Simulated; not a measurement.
# As2 (triplet): wB97M-V, B2PLYP over vertical spin and charge gaps, def2-QZVPP

Aim: run As2 (triplet) with these functionals over vertical spin and charge gaps, and hold them against the top wave-function level at the same points.

Method: def2-QZVPP, all electrons in the functionals, frozen cores in the correlation of double hybrids and RPA; program: unnamed code, Gaussian basis.

To be run: wB97M-V, B2PLYP, at charge 0, triplet; charge 0, singlet; charge 0, quintet; charge 1, doublet; charge 1, quartet.

10 further runs of the same task are left out: 2 that didn't finish, 8 set aside as unsound or not needed. Runs told in other sessions of the task aren't counted.

**1. The geometry**

The geometry is a PBE0/def2-TZVP stationary point (not a proven minimum). No spin-orbit coupling is included. The filled d shell of As may be among the frozen orbitals whatever the setting's name suggests.

2 atoms, charge 0, spin multiplicity 3.

Atoms are counted from 1 here; the program's logs count them from 0.

Bond lengths: As1–As2 2.276 Å.

No dispersion term is added; wB97M-V holds VV10 nonlocal correlation.

The geometry shown and the zero of energy belong to the point charge 0, triplet. The yardstick, RCCSD(T), and other wave-function levels (R restricted, U unrestricted, valence and pair active spaces) come from earlier runs.

**2. wB97M-V, charge 0, triplet**

Input file in.yaml:

```yaml
crystal:
  periodic: [false, false, false]
  atoms:
    - {symbol: As, position_ang: [0.000000, 0.000000, 0.000000]}
    - {symbol: As, position_ang: [0.000000, 0.000000, 2.275600]}
basis:
  gaussian: {orbitals: "def2-QZVPP.json"}
magnetization: {spin_polarized: true, initial_magnetization: 2}
hamiltonian: {xc: {name: wB97M-V}}
output: {orbitals: {seedname: orbitals}}
```

Started as:

```console
$ dft run in.yaml --threads 1 --pin off --events-out ev --progress --plain --max-ram 2393MiB
```

Output:

```text
Functional definition: wB97M-V
  name "wB97M-V"
  cite "Mardirossian & Head-Gordon, J. Chem. Phys. 144, 214110 (2016) doi:10.1063/1.4952647"
  cite "Becke, J. Chem. Phys. 107, 8554 (1997) doi:10.1063/1.475007"
  cite "Vydrov & Van Voorhis, J. Chem. Phys. 133, 244103 (2010) doi:10.1063/1.3521275"
  # Of w^i u^j: cxij and so on, Table III.
  parameter omega = 0.3/bohr
  parameter cx = 0.15
  parameter cx01 = 1.007
  parameter cx10 = 0.259
  parameter css00 = 0.443
  parameter css04 = -1.437
  parameter css10 = -4.535
  parameter css20 = -3.390
  parameter css43 = 4.278
  parameter cos00 = 1.000
  parameter cos10 = 1.358
  parameter cos20 = 2.924
  parameter cos21 = -8.812
  parameter cos60 = -1.390
  parameter cos61 = 9.142
  parameter b = 6.0
  parameter c = 0.01
  gx(w, u) = 1 - cx + cx01*u + cx10*w
  gss(w, u) = css00 + css04*u^4 + css10*w + css20*w^2 + css43*w^4*u^3
  gos(w, u) = cos00 + cos10*w + (cos20 + cos21*u)*w^2 + (cos60 + cos61*u)*w^6
  exchange = spin_sum(e_x_unif_sr(omega)*gx(b97_w, b97_u_x)) + cx*exact_x_sr(omega) + exact_x_lr(omega)
  correlation = spin_sum(e_c_pw_mod_same_spin*gss(b97_w, b97_u_same))
      + integral(e_c_pw_mod_opposite_spin*gos(b97_w_opposite, b97_u_opposite)) + vv10(b, c)
1038 factors; their error is unknown
156 factors; integrals over basis functions are off by at most 6.3e-5 eV
mean field evaluation 1: about -121675.8029 eV, gradient 8.2e0 eV
mean field evaluation 2: about -121675.9549 eV, gradient 5.5e0 eV
mean field evaluation 4: about -121675.9896 eV, gradient 1.8e-1 eV
mean field evaluation 8: about -121676.1549 eV, gradient 2.8e-3 eV
mean field evaluation 16: about -121676.1549 eV, gradient 2.8e-5 eV
mean field evaluation 32: about -121675.8029 eV, gradient 8.2e0 eV
mean field -121676.65967738 eV, -4471.5347677417 hartree, gradient 4.0e-6 eV, S^2 2.005183; 5 other end points of the search recorded, 0 dependent functions left out
reference -121676.65970943 eV, -4471.5347689195 hartree; 34, 32 occupied and 144, 146 virtual orbitals, 1038 factors
Total energy: -121676.65970943 eV, -4471.5347689195 hartree
```

Wall time 2.5 min (1 thread of Arm Neoverse V2, shared host); peak memory 0.87 GiB.

From the report: ⟨S²⟩ of the determinant 2.005 (pure triplet: 2.00).

**3. wB97M-V, charge 0, singlet**

in.yaml: that of step 2 with these lines changed.

```diff
@@ -7,3 +7,2 @@
   gaussian: {orbitals: "def2-QZVPP.json"}
-magnetization: {spin_polarized: true, initial_magnetization: 2}
 hamiltonian: {xc: {name: wB97M-V}}
```

Same command.

Output:

```text
Functional definition: wB97M-V
  name "wB97M-V"
  cite "Mardirossian & Head-Gordon, J. Chem. Phys. 144, 214110 (2016) doi:10.1063/1.4952647"
  cite "Becke, J. Chem. Phys. 107, 8554 (1997) doi:10.1063/1.475007"
  cite "Vydrov & Van Voorhis, J. Chem. Phys. 133, 244103 (2010) doi:10.1063/1.3521275"
  # Of w^i u^j: cxij and so on, Table III.
  parameter omega = 0.3/bohr
  parameter cx = 0.15
  parameter cx01 = 1.007
  parameter cx10 = 0.259
  parameter css00 = 0.443
  parameter css04 = -1.437
  parameter css10 = -4.535
  parameter css20 = -3.390
  parameter css43 = 4.278
  parameter cos00 = 1.000
  parameter cos10 = 1.358
  parameter cos20 = 2.924
  parameter cos21 = -8.812
  parameter cos60 = -1.390
  parameter cos61 = 9.142
  parameter b = 6.0
  parameter c = 0.01
  gx(w, u) = 1 - cx + cx01*u + cx10*w
  gss(w, u) = css00 + css04*u^4 + css10*w + css20*w^2 + css43*w^4*u^3
  gos(w, u) = cos00 + cos10*w + (cos20 + cos21*u)*w^2 + (cos60 + cos61*u)*w^6
  exchange = spin_sum(e_x_unif_sr(omega)*gx(b97_w, b97_u_x)) + cx*exact_x_sr(omega) + exact_x_lr(omega)
  correlation = spin_sum(e_c_pw_mod_same_spin*gss(b97_w, b97_u_same))
      + integral(e_c_pw_mod_opposite_spin*gos(b97_w_opposite, b97_u_opposite)) + vv10(b, c)
1038 factors; their error is unknown
156 factors; integrals over basis functions are off by at most 6.3e-5 eV
mean field evaluation 1: about -121677.7558 eV, gradient 1.1e1 eV
mean field evaluation 2: about -121677.8358 eV, gradient 8.4e0 eV
mean field evaluation 4: about -121677.8707 eV, gradient 3.9e-1 eV
mean field evaluation 8: about -121678.0360 eV, gradient 2.4e-3 eV
mean field -121678.03598097 eV, -4471.5853459656 hartree, gradient 6.1e-6 eV, S^2 0.000000; 0 other end points of the search recorded, 0 dependent functions left out
reference -121678.03601369 eV, -4471.5853471682 hartree; 33, 33 occupied and 145, 145 virtual orbitals, 1038 factors
Total energy: -121678.03601369 eV, -4471.5853471682 hartree
```

Wall time 12 s (1 thread of Arm Neoverse V2, shared host); peak memory 0.45 GiB.

From charge 0, triplet: -1.376 eV.

**4. wB97M-V, charge 0, quintet**

in.yaml: that of step 3 with these lines changed.

```diff
@@ -7,2 +7,3 @@
   gaussian: {orbitals: "def2-QZVPP.json"}
+magnetization: {spin_polarized: true, initial_magnetization: 4}
 hamiltonian: {xc: {name: wB97M-V}}
```

The command is unchanged.

Output:

```text
Functional definition: wB97M-V
  name "wB97M-V"
  cite "Mardirossian & Head-Gordon, J. Chem. Phys. 144, 214110 (2016) doi:10.1063/1.4952647"
  cite "Becke, J. Chem. Phys. 107, 8554 (1997) doi:10.1063/1.475007"
  cite "Vydrov & Van Voorhis, J. Chem. Phys. 133, 244103 (2010) doi:10.1063/1.3521275"
  # Of w^i u^j: cxij and so on, Table III.
  parameter omega = 0.3/bohr
  parameter cx = 0.15
  parameter cx01 = 1.007
  parameter cx10 = 0.259
  parameter css00 = 0.443
  parameter css04 = -1.437
  parameter css10 = -4.535
  parameter css20 = -3.390
  parameter css43 = 4.278
  parameter cos00 = 1.000
  parameter cos10 = 1.358
  parameter cos20 = 2.924
  parameter cos21 = -8.812
  parameter cos60 = -1.390
  parameter cos61 = 9.142
  parameter b = 6.0
  parameter c = 0.01
  gx(w, u) = 1 - cx + cx01*u + cx10*w
  gss(w, u) = css00 + css04*u^4 + css10*w + css20*w^2 + css43*w^4*u^3
  gos(w, u) = cos00 + cos10*w + (cos20 + cos21*u)*w^2 + (cos60 + cos61*u)*w^6
  exchange = spin_sum(e_x_unif_sr(omega)*gx(b97_w, b97_u_x)) + cx*exact_x_sr(omega) + exact_x_lr(omega)
  correlation = spin_sum(e_c_pw_mod_same_spin*gss(b97_w, b97_u_same))
      + integral(e_c_pw_mod_opposite_spin*gos(b97_w_opposite, b97_u_opposite)) + vv10(b, c)
1038 factors; their error is unknown
156 factors; integrals over basis functions are off by at most 6.3e-5 eV
mean field evaluation 1: about -121675.0766 eV, gradient 8.4e0 eV
mean field evaluation 2: about -121675.2659 eV, gradient 5.9e0 eV
mean field evaluation 4: about -121675.3180 eV, gradient 5.4e-1 eV
mean field evaluation 8: about -121675.4841 eV, gradient 1.3e-1 eV
mean field evaluation 16: about -121675.4841 eV, gradient 7.7e-5 eV
mean field -121675.48407286 eV, -4471.4915650723 hartree, gradient 9.1e-6 eV, S^2 6.007671; 1 other end points of the search recorded, 0 dependent functions left out
reference -121675.48410442 eV, -4471.4915662321 hartree; 35, 31 occupied and 143, 147 virtual orbitals, 1038 factors
Total energy: -121675.48410442 eV, -4471.4915662321 hartree
```

Run time: 31 s. Hardware: 1 thread of Arm Neoverse V2, shared host; peak memory 0.64 GiB.

From the report: ⟨S²⟩ of the determinant 6.008 (pure quintet: 6.00).

From charge 0, triplet: +1.176 eV.

**5. wB97M-V, charge 1, doublet**

in.yaml: that of step 4 with these lines changed.

```diff
@@ -7,3 +7,4 @@
   gaussian: {orbitals: "def2-QZVPP.json"}
-magnetization: {spin_polarized: true, initial_magnetization: 4}
+total_charge: 1
+magnetization: {spin_polarized: true, initial_magnetization: 1}
 hamiltonian: {xc: {name: wB97M-V}}
```

Launched as before.

Output:

```text
Functional definition: wB97M-V
  name "wB97M-V"
  cite "Mardirossian & Head-Gordon, J. Chem. Phys. 144, 214110 (2016) doi:10.1063/1.4952647"
  cite "Becke, J. Chem. Phys. 107, 8554 (1997) doi:10.1063/1.475007"
  cite "Vydrov & Van Voorhis, J. Chem. Phys. 133, 244103 (2010) doi:10.1063/1.3521275"
  # Of w^i u^j: cxij and so on, Table III.
  parameter omega = 0.3/bohr
  parameter cx = 0.15
  parameter cx01 = 1.007
  parameter cx10 = 0.259
  parameter css00 = 0.443
  parameter css04 = -1.437
  parameter css10 = -4.535
  parameter css20 = -3.390
  parameter css43 = 4.278
  parameter cos00 = 1.000
  parameter cos10 = 1.358
  parameter cos20 = 2.924
  parameter cos21 = -8.812
  parameter cos60 = -1.390
  parameter cos61 = 9.142
  parameter b = 6.0
  parameter c = 0.01
  gx(w, u) = 1 - cx + cx01*u + cx10*w
  gss(w, u) = css00 + css04*u^4 + css10*w + css20*w^2 + css43*w^4*u^3
  gos(w, u) = cos00 + cos10*w + (cos20 + cos21*u)*w^2 + (cos60 + cos61*u)*w^6
  exchange = spin_sum(e_x_unif_sr(omega)*gx(b97_w, b97_u_x)) + cx*exact_x_sr(omega) + exact_x_lr(omega)
  correlation = spin_sum(e_c_pw_mod_same_spin*gss(b97_w, b97_u_same))
      + integral(e_c_pw_mod_opposite_spin*gos(b97_w_opposite, b97_u_opposite)) + vv10(b, c)
1038 factors; their error is unknown
156 factors; integrals over basis functions are off by at most 6.3e-5 eV
mean field evaluation 1: about -121668.4627 eV, gradient 9.0e0 eV
mean field evaluation 2: about -121668.7000 eV, gradient 5.3e0 eV
mean field evaluation 4: about -121668.7562 eV, gradient 4.2e-1 eV
mean field evaluation 8: about -121668.9215 eV, gradient 1.3e-1 eV
mean field evaluation 16: about -121668.9215 eV, gradient 8.3e-5 eV
mean field evaluation 32: about -121668.1025 eV, gradient 3.8e0 eV
mean field -121668.92153733 eV, -4471.2503963399 hartree, gradient 4.3e-6 eV, S^2 0.751556; 3 other end points of the search recorded, 0 dependent functions left out
reference -121668.92157485 eV, -4471.2503977186 hartree; 33, 32 occupied and 145, 146 virtual orbitals, 1038 factors
Total energy: -121668.92157485 eV, -4471.2503977186 hartree
```

Run time: 96 s. Hardware: 1 thread of Arm Neoverse V2, shared host; peak memory 0.93 GiB.

From the report: ⟨S²⟩ of the determinant 0.752 (pure doublet: 0.75).

From charge 0, triplet: +7.738 eV.

**6. wB97M-V, charge 1, quartet**

in.yaml: that of step 5 with these lines changed.

```diff
@@ -8,3 +8,3 @@
 total_charge: 1
-magnetization: {spin_polarized: true, initial_magnetization: 1}
+magnetization: {spin_polarized: true, initial_magnetization: 3}
 hamiltonian: {xc: {name: wB97M-V}}
```

The command is unchanged.

Output:

```text
Functional definition: wB97M-V
  name "wB97M-V"
  cite "Mardirossian & Head-Gordon, J. Chem. Phys. 144, 214110 (2016) doi:10.1063/1.4952647"
  cite "Becke, J. Chem. Phys. 107, 8554 (1997) doi:10.1063/1.475007"
  cite "Vydrov & Van Voorhis, J. Chem. Phys. 133, 244103 (2010) doi:10.1063/1.3521275"
  # Of w^i u^j: cxij and so on, Table III.
  parameter omega = 0.3/bohr
  parameter cx = 0.15
  parameter cx01 = 1.007
  parameter cx10 = 0.259
  parameter css00 = 0.443
  parameter css04 = -1.437
  parameter css10 = -4.535
  parameter css20 = -3.390
  parameter css43 = 4.278
  parameter cos00 = 1.000
  parameter cos10 = 1.358
  parameter cos20 = 2.924
  parameter cos21 = -8.812
  parameter cos60 = -1.390
  parameter cos61 = 9.142
  parameter b = 6.0
  parameter c = 0.01
  gx(w, u) = 1 - cx + cx01*u + cx10*w
  gss(w, u) = css00 + css04*u^4 + css10*w + css20*w^2 + css43*w^4*u^3
  gos(w, u) = cos00 + cos10*w + (cos20 + cos21*u)*w^2 + (cos60 + cos61*u)*w^6
  exchange = spin_sum(e_x_unif_sr(omega)*gx(b97_w, b97_u_x)) + cx*exact_x_sr(omega) + exact_x_lr(omega)
  correlation = spin_sum(e_c_pw_mod_same_spin*gss(b97_w, b97_u_same))
      + integral(e_c_pw_mod_opposite_spin*gos(b97_w_opposite, b97_u_opposite)) + vv10(b, c)
1038 factors; their error is unknown
156 factors; integrals over basis functions are off by at most 6.3e-5 eV
mean field evaluation 1: about -121667.2134 eV, gradient 7.1e0 eV
mean field evaluation 2: about -121667.4283 eV, gradient 3.6e0 eV
mean field evaluation 4: about -121667.4590 eV, gradient 3.2e-1 eV
mean field evaluation 8: about -121667.6244 eV, gradient 1.4e-1 eV
mean field evaluation 16: about -121667.6244 eV, gradient 5.2e-5 eV
mean field -121667.62440993 eV, -4471.2027277873 hartree, gradient 4.6e-6 eV, S^2 3.755458; 2 other end points of the search recorded, 0 dependent functions left out
reference -121667.62444700 eV, -4471.2027291496 hartree; 34, 31 occupied and 144, 147 virtual orbitals, 1038 factors
Total energy: -121667.62444700 eV, -4471.2027291496 hartree
```

Run time: 76 s. Hardware: 1 thread of Arm Neoverse V2, shared host; peak memory 0.92 GiB.

From the report: ⟨S²⟩ of the determinant 3.755 (pure quartet: 3.75).

From charge 0, triplet: +9.035 eV.

[end of part 1 of 2]
